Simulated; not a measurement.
# C (diamond), BC63 defect cell: relaxing cell and atoms, relaxing the atoms and phonons

Aim: for C (diamond), BC63 defect cell, 3 runs in a chain (relaxing cell and atoms, relaxing the atoms and phonons).

Method: DFT PBE, scalar-relativistic, plane waves, PAW.

**Experimental background.**

“Characterization of the Materials Synthesized by High Pressure-High Temperature Treatment of a Polymer Derived t-BC2N Ceramic”, 2011, pmc:5448883 quotes, for a powder of C: lattice constant a 3.567 Å.

The runs below are set against these values where they give the same quantity.

## (1) The starting structure

Symmetry: Fd-3m, No. 227, cubic system. The conventional cell has a = 3.567 Å, b = 3.567 Å, c = 3.567 Å, α = 90.00°, β = 90.00°, γ = 90.00°. C (site symmetry -43m) is surrounded by 4 C at 1.54 Å.

Coordinates:

```xyz
8
Lattice="3.5670 0.0000 0.0000 0.0000 3.5670 0.0000 0.0000 0.0000 3.5670" Properties=species:S:1:pos:R:3 pbc="T T T"
C     0.0000    0.0000    0.0000
C     0.0000    1.7835    1.7835
C     1.7835    0.0000    1.7835
C     1.7835    1.7835    0.0000
C     0.8918    0.8918    0.8918
C     0.8918    2.6753    2.6753
C     2.6753    0.8918    2.6753
C     2.6753    2.6753    0.8918
```

## (2) Relaxing cell and atoms: C (diamond), no spin

Input file input.yaml:

```yaml
crystal:
  lattice:
    - [3.567, 0.0, 0.0]
    - [0.0, 3.567, 0.0]
    - [0.0, 0.0, 3.567]
  atoms:
    - { symbol: C, position: [0.0, 0.0, 0.0] }
    - { symbol: C, position: [0.0, 0.5, 0.5] }
    - { symbol: C, position: [0.5, 0.0, 0.5] }
    - { symbol: C, position: [0.5, 0.5, 0.0] }
    - { symbol: C, position: [0.25, 0.25, 0.25] }
    - { symbol: C, position: [0.25, 0.75, 0.75] }
    - { symbol: C, position: [0.75, 0.25, 0.75] }
    - { symbol: C, position: [0.75, 0.75, 0.25] }
scf:
  occupations: { method: fixed }
output:
  forces: true
  stress: true
  eigenvalues: true
  write_density: true
  write_potential: true
  elf: true
  volumetric_format: npy
hamiltonian:
  xc: pbe
kpoints:
  mp_grid: { grid: [6, 6, 6] }
basis:
  ecutwfc: 520
relax:
  f_tol: 0.002
  max_steps: 60
  cell: { stress_tol: 0.05 }
```

Launch:

```bash
$ dft run input.yaml --threads 8 --pin off --max-ram 18432MiB --backend cpu --events-out ev --progress --plain --runs-dir out
```

What it wrote:

```text
Warning: RAYON_NUM_THREADS=8 ignored (pool sized by the plan → 8); use --threads N
Engine: dft, aarch64-unknown-linux-gnu
Pseudopotentials: kind: paw
Pseudopotential: C, paw, valence charge 4, recommended cutoff 420 eV (normal), C.paw
Functional definition: PBE
  parameter kappa = 0.804
  parameter beta = 0.06672455060314922
  exchange = pbe_x(kappa = kappa, mu = beta*pi^2/3)
  correlation = pbe_c(beta = beta)
Crystal: 8 atoms, lattice volume = 45.385 Å³
Basis set: ecut = 520 eV, 1213 PW (Γ), exchange–correlation on 54×54×54 points (8 copies of the dense FFT grid, shifted against one another)
Bands: 24, of which v1, the nominal top of the filled ones, is band 16 counted from 1 (15 counted from 0)
Symmetry: 192 space group operations
Space group: Fd-3m (ITA 227), of the structure as read, at distance tolerance 3.6e-5 Å
k-points: 20 of 216
Non-local potential: C, projectors of the file, l = 0: 2, l = 1: 2, l = 2: 1
PAW form: soft (Blöchl's): semilocal exchange-correlation on the pseudo side does not see the compensation charge
PAW one-centre angular grid: C, 110 points (default); XC on 64 Gauss nodes
Initial density: superposition of atomic densities (neutral atoms: chi_scale 0, normalization atom), corrected by the library's trained network
Initial wavefunctions: pseudopotential atomic-orbital guess
Functional: x = pbe(κ = 0.804, μ = 0.2195149727645171), c = pbe(β = 0.06672455060314922)
SCF iter   1: F=—  HF=-2006.487822 eV  |F-HF|=—  |Δ(HF+E_count)|=         —  Δρ=1.90e-3  dr2=5.18e-4  ethr=1.77e-3  ⟨swp⟩=4.5  Hψ=2109  notcnv=0  defer=88
preconditioner: auto → Resta (q_TF=auto, 2.574 Å⁻¹)  ε∞=4.3  [insulator: Δε(μ)=4.171 eV  Ē_g=17.107 eV  n_scr=18 (ndim 8)  ℏωp=31.2 eV  f_vac=0.000  ε∞_Penn≈4.3]
SCF iter   2: F=—  HF=-2006.488059 eV  |F-HF|=—  |Δ(HF+E_count)|=   2.37e-4  Δρ=9.91e-4  dr2=1.40e-4  ethr=1.62e-6  ⟨swp⟩=2.5  Hψ=1015  notcnv=0  defer=101
SCF iter   3: F=—  HF=-2006.488289 eV  |F-HF|=—  |Δ(HF+E_count)|=   2.30e-4  Δρ=6.28e-5  dr2=3.68e-7  ethr=4.38e-7  ⟨swp⟩=2.0  Hψ=800  notcnv=0  defer=100
SCF iter   4: F=—  HF=-2006.488296 eV  |F-HF|=—  |Δ(HF+E_count)|=   6.89e-6  Δρ=8.09e-6  dr2=7.43e-9  ethr=1.15e-9  ⟨swp⟩=2.1  Hψ=732  notcnv=0  defer=67
iter 5 did not close the SCF: its close was put off for the readings that it lacked (scf_convergence_deferred on its scf_iter line)
SCF iter   5: F=-2006.488296 eV  HF=-2006.488296 eV  |F-HF|=6.84e-10  |Δ(HF+E_count)|=   4.01e-8  Δρ=1.65e-6  dr2=2.55e-10  ethr=2.32e-11  ⟨swp⟩=2.0  Hψ=719  notcnv=0  defer=67
SCF iter   6: F=-2006.488296 eV  HF=-2006.488296 eV  |F-HF|=4.09e-12  |Δ(HF+E_count)|=  7.45e-10  Δρ=1.76e-7  dr2=3.15e-12  ethr=1.00e-12  ⟨swp⟩=9.8  Hψ=2785  notcnv=0
SCF 1 converged in 6 iterations: F = -2006.488296 eV  dr2 = 3.15e-12
relax step   1: F+E_penalty+E_count = -2006.48829643 eV  Δ(F+E_penalty+E_count) = +0.000e0 eV  max|allowed force component| = 2.371e-17 eV/Å  Δτ_max = 0.0000 Å  P = +1.717 GPa  Ω = 45.385 Å³  (6 SCF iters, accepted)
Crystal: 8 atoms, lattice volume = 45.493 Å³
Basis set: ecut = 520 eV, 1237 PW (Γ), exchange–correlation on 54×54×54 points (8 copies of the dense FFT grid, shifted against one another)
Initial density: handed on by an earlier stage of this run
Initial wavefunctions: those handed on with the density
iter 1 solved again at ethr=4.84e-7 eV; its pass at ethr=3.10e-3 eV (dr2=1.55e-4 eV) is discarded
SCF iter   1: F=—  HF=-2006.489135 eV  |F-HF|=—  |Δ(HF+E_count)|=         —  Δρ=6.03e-4  dr2=1.42e-4  ethr=4.84e-7  ⟨swp⟩=1.2  Hψ=1766  notcnv=0  defer=60
preconditioner: auto → Resta (q_TF=auto, 2.573 Å⁻¹)  ε∞=4.3  [insulator: Δε(μ)=4.154 eV  Ē_g=17.076 eV  n_scr=18 (ndim 8)  ℏωp=31.1 eV  f_vac=0.000  ε∞_Penn≈4.3]
SCF iter   2: F=—  HF=-2006.489101 eV  |F-HF|=—  |Δ(HF+E_count)|=   3.35e-5  Δρ=3.29e-4  dr2=4.46e-5  ethr=4.44e-7  ⟨swp⟩=1.0  Hψ=420  notcnv=0  defer=60
SCF iter   3: F=-2006.489089 eV  HF=-2006.489088 eV  |F-HF|=4.37e-7  |Δ(HF+E_count)|=   1.29e-5  Δρ=3.68e-5  dr2=3.16e-7  ethr=2.50e-9  ⟨swp⟩=10.6  Hψ=3966  notcnv=0
SCF 2 converged in 3 iterations: F = -2006.489089 eV  dr2 = 3.16e-7
relax step   2: F+E_penalty+E_count = -2006.48908857 eV  Δ(F+E_penalty+E_count) = -7.921e-4 eV  max|allowed force component| = 7.373e-17 eV/Å  Δτ_max = 0.0000 Å  P = +0.673 GPa  Ω = 45.493 Å³  energy of the carried Pulay correction = -1.558e-5 eV  (3 SCF iters, dr2 threshold 8.00e-7 eV, accepted)
Crystal: 8 atoms, lattice volume = 45.563 Å³
iter 1 solved again at ethr=2.18e-7 eV; its pass at ethr=3.10e-3 eV (dr2=6.98e-5 eV) is discarded
SCF iter   1: F=—  HF=-2006.489245 eV  |F-HF|=—  |Δ(HF+E_count)|=         —  Δρ=3.96e-4  dr2=6.43e-5  ethr=2.18e-7  ⟨swp⟩=1.2  Hψ=1764  notcnv=0  defer=60
preconditioner: auto → Resta (q_TF=auto, 2.572 Å⁻¹)  ε∞=4.3  [insulator: Δε(μ)=4.152 eV  Ē_g=17.059 eV  n_scr=18 (ndim 8)  ℏωp=31.1 eV  f_vac=0.000  ε∞_Penn≈4.3]
SCF iter   2: F=—  HF=-2006.489231 eV  |F-HF|=—  |Δ(HF+E_count)|=   1.39e-5  Δρ=2.21e-4  dr2=2.07e-5  ethr=2.01e-7  ⟨swp⟩=1.0  Hψ=420  notcnv=0  defer=60
SCF iter   3: F=-2006.489227 eV  HF=-2006.489226 eV  |F-HF|=2.24e-7  |Δ(HF+E_count)|=   4.58e-6  Δρ=2.58e-5  dr2=1.44e-7  ethr=2.50e-9  ⟨swp⟩=9.8  Hψ=3826  notcnv=0
SCF 3 converged in 3 iterations: F = -2006.489227 eV  dr2 = 1.44e-7
relax step   3: F+E_penalty+E_count = -2006.48922655 eV  Δ(F+E_penalty+E_count) = -1.380e-4 eV  max|allowed force component| = 8.616e-17 eV/Å  Δτ_max = 0.0000 Å  P = +0.003 GPa  Ω = 45.563 Å³  energy of the carried Pulay correction = -2.565e-5 eV  (3 SCF iters, dr2 threshold 8.00e-7 eV, accepted)
Initial wavefunctions: pseudopotential atomic-orbital guess (no wavefunctions were taken with the density)
iter 1 solved again at ethr=7.95e-10 eV; its pass at ethr=3.10e-3 eV (dr2=2.55e-7 eV) is discarded
SCF iter   1: F=—  HF=-2006.489255 eV  |F-HF|=—  |Δ(HF+E_count)|=         —  Δρ=2.69e-5  dr2=1.45e-7  ethr=7.95e-10  ⟨swp⟩=4.0  Hψ=3605  notcnv=0  defer=99
preconditioner: auto → Resta (q_TF=auto, 2.572 Å⁻¹)  ε∞=4.3  [insulator: Δε(μ)=4.153 eV  Ē_g=17.060 eV  n_scr=18 (ndim 8)  ℏωp=31.1 eV  f_vac=0.000  ε∞_Penn≈4.3]
SCF iter   2: F=—  HF=-2006.489254 eV  |F-HF|=—  |Δ(HF+E_count)|=   2.09e-7  Δρ=1.66e-5  dr2=6.00e-8  ethr=4.52e-10  ⟨swp⟩=1.0  Hψ=420  notcnv=0  defer=99
SCF iter   3: F=-2006.489255 eV  HF=-2006.489255 eV  |F-HF|=9.19e-10  |Δ(HF+E_count)|=   1.22e-7  Δρ=8.42e-7  dr2=6.51e-11  ethr=1.00e-12  ⟨swp⟩=10.9  Hψ=3233  notcnv=0
SCF 4 converged in 3 iterations: F = -2006.489255 eV  dr2 = 6.51e-11
relax step   4: F+E_penalty+E_count = -2006.48925455 eV  Δ(F+E_penalty+E_count) = -2.799e-5 eV  max|allowed force component| = 8.587e-17 eV/Å  Δτ_max = 0.0000 Å  P = +0.003 GPa  Ω = 45.563 Å³  stress off target by 2.57e-3 GPa  SCF on the basis re-selected at this cell (its energy is not comparable with the rows above)  (3 SCF iters)
basis re-selected at this cell: Δ(F+E_penalty+E_count) = -2.799e-5 eV, ΔP = -0.001 GPa vs the last step (what re-selecting the basis moved, of the pressure what is left beyond the Pulay correction that the steps carried, after the strain that the cell walked since its last selection, with what the two solves' SCF thresholds leave and, on support functions, any second-order correction that the steps lacked; it is no measure of the basis error at this ecutwfc). This SCF's stress stands 2.57e-3 GPa from its target on what of the cell is left free (relax.cell.stress_tol is 5.00e-2 GPa) and its largest allowed force component is 8.59e-17 eV/Å (relax.f_tol is 2.00e-3 eV/Å): within both
SCF converged after 3 iterations
Free energy (F): -2006.489255 eV
Harris-Foulkes:  -2006.489255 eV  (|F-HF|=9.19e-10)
Internal energy: -2006.489255 eV  (E = F + TS)
E sigma→0 (E₀):  -2006.489255 eV
Fermi energy:    13.238674 eV
--- Per-component energies (eV) ---
  E_band       = 137.263194
  E_kinetic    = 736.658350
  E_local      = -490.984459  (includes V_loc(G=0)·N_el)
  E_nonlocal   = 213.581384
  E_hartree    = 107.326554
  E_xc         = -389.327569
  E_vxc        = -483.302940  (∫ρ·V_xc dr)
  E_paw        = -793.819465  (= ΣΔE_a)
  E_vpaw       = -53.342432  (= ΣTr[D̂ρ^β])
  E_aug_tail   = 0.000032  (compensation charges beyond the density's cutoff)
  E_ewald      = -1389.924082
  E_smearing   = -0.000000  (= −TS)
  E_closure    = 0.000000  (closes the sum)
  Σ components = -2006.489255   (vs F -2006.489255, Δ=0.00e0)
--- Forces (eV/Å), atoms counted from 1 ---
  atom   1  C      0.00000000    -0.00000000     0.00000000
  atom   2  C      0.00000000     0.00000000     0.00000000
  atom   3  C      0.00000000    -0.00000000    -0.00000000
  atom   4  C      0.00000000    -0.00000000     0.00000000
  atom   5  C     -0.00000000     0.00000000    -0.00000000
  atom   6  C     -0.00000000    -0.00000000    -0.00000000
  atom   7  C     -0.00000000    -0.00000000    -0.00000000
  atom   8  C     -0.00000000    -0.00000000     0.00000000
  max |Σ_I F_I| component: 4.86e-17 eV/Å
--- Stress (GPa, compression-positive) ---
        0.002567      -0.000000      -0.000000
       -0.000000       0.002567      -0.000000
       -0.000000      -0.000000       0.002567
  P = ⅓ Tr σ = 0.0026 GPa (0.026 kbar)
--- Band table (eV; the first three rows and the last of 20) ---
  k-point 0: bands = ["-8.1808", "0.5045", "0.5045", "0.5045", "0.5045", "0.5045", "0.5045", "6.9601", "6.9601", "6.9601", "6.9601", "6.9601", "6.9601", "13.2387", "13.2387", "13.2387", "17.9996", "17.9996", "17.9996", "17.9996", "17.9996", "17.9996", "18.8242", "18.8242"]
  k-point 1: bands = ["-7.9252", "-2.0124", "0.6624", "0.6624", "0.6624", "0.6624", "3.2584", "6.4463", "6.4463", "6.4463", "6.4463", "7.2093", "7.2093", "12.3329", "12.3329", "12.6238", "17.4574", "18.6282", "18.9991", "18.9991", "18.9991", "18.9991", "19.1366", "19.9474"]
  k-point 2: bands = ["-7.1622", "-4.1728", "1.0441", "1.0441", "1.0441", "1.0441", "5.4592", "5.4592", "5.4592", "5.4592", "6.0723", "7.9461", "7.9461", "10.6781", "10.6781", "10.9995", "17.3921", "18.1639", "20.9696", "21.4435", "21.4435", "21.4435", "21.4435", "22.2374"]
  k-point 19: bands = ["-2.4276", "-2.4276", "-2.4276", "-2.4276", "-0.0909", "-0.0909", "-0.0909", "-0.0909", "10.4457", "10.4457", "10.4457", "10.4457", "10.4457", "10.4457", "10.4457", "10.4457", "21.6907", "21.6907", "21.6907", "21.6907", "21.6907", "21.6907", "21.6907", "21.6907"]
--- Relaxed structure (3 steps of the walk, 3 accepted, 1 SCFs on fresh bases) ---
  F+E_penalty+E_count = -2006.48925455 eV   max|allowed force component| = 8.587e-17 eV/Å   (the final SCF, on the basis selected at the relaxed cell)
  cell:  # Å, volume = 45.5632 Å³
    - [3.57167051043464, 4.49383653690355e-34, -4.132724672330943e-34]
    - [4.49383653690355e-34, 3.57167051043464, 2.387350660230011e-34]
    - [-4.132724672330943e-34, 2.507721281754213e-34, 3.57167051043464]
  atoms:
    - { symbol: C, position: [-5.64184560865645e-36, 2.056373633061697e-36, 3.761230405770967e-36] }
    - { symbol: C, position: [9.403076014427416e-36, 0.5, 0.5] }
    - { symbol: C, position: [0.5, -9.75459287477985e-36, 0.5] }
    - { symbol: C, position: [0.5, 0.5, -6.924882148942796e-36] }
    - { symbol: C, position: [0.25, 0.25, 0.25] }
    - { symbol: C, position: [0.25, 0.75, 0.75] }
    - { symbol: C, position: [0.75, 0.25, 0.75] }
    - { symbol: C, position: [0.75, 0.75, 0.25] }
```

Wall time 2.3 s (8 threads of Arm Neoverse V1, shared host); peak memory 0.37 GiB.

Relaxation path:

```
step  E - E(step 1) (eV/cell)  largest force component (eV/Å)  pressure (GPa)  volume (Å³)
   1                   0.0000                          0.0000            1.72        45.38
   2                  -0.0008                          0.0000            0.67        45.49
   3                  -0.0009                          0.0000            0.00        45.56
   4                  -0.0010                          0.0000            0.00        45.56
```

Step 1 is the start. Step 4 repeats the geometry before it on a plane-wave basis chosen anew for that cell, so its energy need not be comparable with the rows above.

|  | before | after | change |
| --- | --- | --- | --- |
| a (Å) | 3.567 | 3.572 | +0.1 % |
| b (Å) | 3.567 | 3.572 | +0.1 % |
| c (Å) | 3.567 | 3.572 | +0.1 % |
| volume (Å³/atom) | 5.67 | 5.70 | +0.4 % |
| shortest distance (Å) | 1.545 | 1.547 | +0.1 % |
| space group (0.01 Å) | Fd-3m | Fd-3m | same |

Forces and stress were held to the start's 192 operations: a distortion of lower symmetry was not tested.

Density in a lattice plane of the grid's cell (edges 3.57 and 3.57 Å, at 0.000 of the third edge), which holds C.

Ten even steps from ' ' (0.09 e/Å³) to '@' (1.80 e/Å³):
```
@@@@@@%%**==::..                  ..::==**%%@@@@
@@@@%%##++--::....              ....::--++##%%@@
##****++==--::......          ......::--==++****
========----::::..................::::----======
::::::::::::::::::::::::::::::::::::::::::::::::
..........::::----==============----::::........
      ......::--==++****##****++==--::......    
        ....::--++##%%@@@@@@%%##++--::....      
          ..::==**%%@@@@@@@@@@%%**==::..        
          ..::==**%%@@@@@@@@@@%%**==::..        
          ..::==**%%@@@@@@@@@@%%**==::..        
        ....::--++##%%@@@@@@%%##++--::....      
      ......::--==++****##****++==--::......    
..........::::----==============----::::........
::::::::::::::::::::::::::::::::::::::::::::::::
========----::::..................::::----======
##****++==--::......          ......::--==++****
@@@@%%##++--::....              ....::--++##%%@@
@@@@@@%%**==::..                  ..::==**%%@@@@
@@@@@@%%**==::..                  ..::==**%%@@@@
```
Columns run along the first of these edges and rows up along the second, over one cell in 24 and 20 even steps from the bottom left corner. Atoms in the plane (fractional): C at (1.00, 0.00), C at (0.50, 0.50).

ELF in the same plane.

Ten even steps from '0' (0.00) to '9' (0.75):
```
025798642100000124689752
467998742110001124789976
789998753221112235789998
888987655443334455678988
666776667766666776667766
334455678988888987655443
112235789998789998753221
001124789976467998742110
000124689752025798642100
000124688630003688642100
000124689752025798642100
001124789976467998742110
112235789998789998753221
334455678988888987655443
666776667766666776667766
888987655443334455678988
789998753221112235789998
467998742110001124789976
025798642100000124689752
003688642100000124688630
```
Columns run along the first of these edges and rows up along the second, over one cell in 24 and 20 even steps from the bottom left corner. Atoms in the plane (fractional): C at (1.00, 0.00), C at (0.50, 0.50).

Both are smooth fields of the valence electrons: close to the nuclei they are not physical.

Maxima of ELF outside the ion cores: 0.94 on the C–C line, 0.7 Å from C.

## (3) Relaxing the atoms: BC63 defect cell, charge -1

It takes the final geometry of step 2: a supercell is built; atom 1 becomes B.

Input file input.yaml:

```yaml
crystal:
  lattice:
    - [7.1433410209, 0.0, 0.0]
    - [0.0, 7.1433410209, 0.0]
    - [0.0, 0.0, 7.1433410209]
  atoms:
    - { symbol: B, position: [0.0, 0.0, 0.0] }
    - { symbol: C, position: [0.0, 0.0, 0.5] }
    - { symbol: C, position: [0.0, 0.5, 0.0] }
    - { symbol: C, position: [0.0, 0.5, 0.5] }
    - { symbol: C, position: [0.5, 0.0, 0.0] }
    - { symbol: C, position: [0.5, 0.0, 0.5] }
    - { symbol: C, position: [0.5, 0.5, 0.0] }
    - { symbol: C, position: [0.5, 0.5, 0.5] }
    - { symbol: C, position: [0.0, 0.25, 0.25] }
    - { symbol: C, position: [0.0, 0.25, 0.75] }
    - { symbol: C, position: [0.0, 0.75, 0.25] }
    - { symbol: C, position: [0.0, 0.75, 0.75] }
    - { symbol: C, position: [0.5, 0.25, 0.25] }
    - { symbol: C, position: [0.5, 0.25, 0.75] }
    - { symbol: C, position: [0.5, 0.75, 0.25] }
    - { symbol: C, position: [0.5, 0.75, 0.75] }
    - { symbol: C, position: [0.25, 0.0, 0.25] }
    - { symbol: C, position: [0.25, 0.0, 0.75] }
    - { symbol: C, position: [0.25, 0.5, 0.25] }
    - { symbol: C, position: [0.25, 0.5, 0.75] }
    - { symbol: C, position: [0.75, 0.0, 0.25] }
    - { symbol: C, position: [0.75, 0.0, 0.75] }
    - { symbol: C, position: [0.75, 0.5, 0.25] }
    - { symbol: C, position: [0.75, 0.5, 0.75] }
    - { symbol: C, position: [0.25, 0.25, 0.0] }
    - { symbol: C, position: [0.25, 0.25, 0.5] }
    - { symbol: C, position: [0.25, 0.75, 0.0] }
    - { symbol: C, position: [0.25, 0.75, 0.5] }
    - { symbol: C, position: [0.75, 0.25, 0.0] }
    - { symbol: C, position: [0.75, 0.25, 0.5] }
    - { symbol: C, position: [0.75, 0.75, 0.0] }
    - { symbol: C, position: [0.75, 0.75, 0.5] }
    - { symbol: C, position: [0.125, 0.125, 0.125] }
    - { symbol: C, position: [0.125, 0.125, 0.625] }
    - { symbol: C, position: [0.125, 0.625, 0.125] }
    - { symbol: C, position: [0.125, 0.625, 0.625] }
    - { symbol: C, position: [0.625, 0.125, 0.125] }
    - { symbol: C, position: [0.625, 0.125, 0.625] }
    - { symbol: C, position: [0.625, 0.625, 0.125] }
    - { symbol: C, position: [0.625, 0.625, 0.625] }
    - { symbol: C, position: [0.125, 0.375, 0.375] }
    - { symbol: C, position: [0.125, 0.375, 0.875] }
    - { symbol: C, position: [0.125, 0.875, 0.375] }
    - { symbol: C, position: [0.125, 0.875, 0.875] }
    - { symbol: C, position: [0.625, 0.375, 0.375] }
    - { symbol: C, position: [0.625, 0.375, 0.875] }
    - { symbol: C, position: [0.625, 0.875, 0.375] }
    - { symbol: C, position: [0.625, 0.875, 0.875] }
    - { symbol: C, position: [0.375, 0.125, 0.375] }
    - { symbol: C, position: [0.375, 0.125, 0.875] }
    - { symbol: C, position: [0.375, 0.625, 0.375] }
    - { symbol: C, position: [0.375, 0.625, 0.875] }
    - { symbol: C, position: [0.875, 0.125, 0.375] }
    - { symbol: C, position: [0.875, 0.125, 0.875] }
    - { symbol: C, position: [0.875, 0.625, 0.375] }
    - { symbol: C, position: [0.875, 0.625, 0.875] }
    - { symbol: C, position: [0.375, 0.375, 0.125] }
    - { symbol: C, position: [0.375, 0.375, 0.625] }
    - { symbol: C, position: [0.375, 0.875, 0.125] }
    - { symbol: C, position: [0.375, 0.875, 0.625] }
    - { symbol: C, position: [0.875, 0.375, 0.125] }
    - { symbol: C, position: [0.875, 0.375, 0.625] }
    - { symbol: C, position: [0.875, 0.875, 0.125] }
    - { symbol: C, position: [0.875, 0.875, 0.625] }
total_charge: -1
scf:
  occupations: { method: fixed }
output:
  forces: true
  stress: false
  eigenvalues: true
hamiltonian:
  xc: pbe
kpoints:
  mp_grid: { grid: [2, 2, 2] }
basis:
  ecutwfc: 520
relax:
  f_tol: 0.003
  max_steps: 60
```

Launch:

```bash
$ dft run input.yaml --threads 8 --pin off --max-ram 18432MiB --backend cpu --events-out ev --progress --plain --runs-dir out
```

What it wrote, shortened:

```text
Warning: RAYON_NUM_THREADS=8 ignored (pool sized by the plan → 8); use --threads N
[...]
Pseudopotentials: kind: paw
Pseudopotential: B, paw, valence charge 3, recommended cutoff 420 eV (normal), B.paw
Pseudopotential: C, paw, valence charge 4, recommended cutoff 420 eV (normal), C.paw
Functional definition: PBE
[...]
Crystal: 64 atoms, lattice volume = 364.506 Å³
[...]
    - { symbol: C, position: [0.374689430760369, 0.8751555015778744, 0.12484449842212555] }
    - { symbol: C, position: [0.37556981502131426, 0.8754211306421545, 0.624430184978686] }
    - { symbol: C, position: [0.8751555015778744, 0.374689430760369, 0.12484449842212555] }
    - { symbol: C, position: [0.8754211306421545, 0.37556981502131426, 0.624430184978686] }
    - { symbol: C, position: [0.8720223949094869, 0.8720223949094869, 0.12797760509051317] }
    - { symbol: C, position: [0.8751555015778744, 0.8751555015778744, 0.625310569239631] }
```

It took 27 s on 8 threads of Arm Neoverse V1, shared host; peak memory 2 GiB.

Relaxation path:

| step | E - E(step 1) (eV/cell) | largest force component (eV/Å) |
| --- | --- | --- |
| 1 | 0.0000 | 0.9131 |
| 2 | -0.1217 | 0.3293 |
| 3 | -0.1428 | 0.0273 |
| 4 | -0.1430 | 0.0031 |
| 5 | -0.1430 | 0.0001 |

Step 1 is the start.

(Part 1 of 2 ends here.)
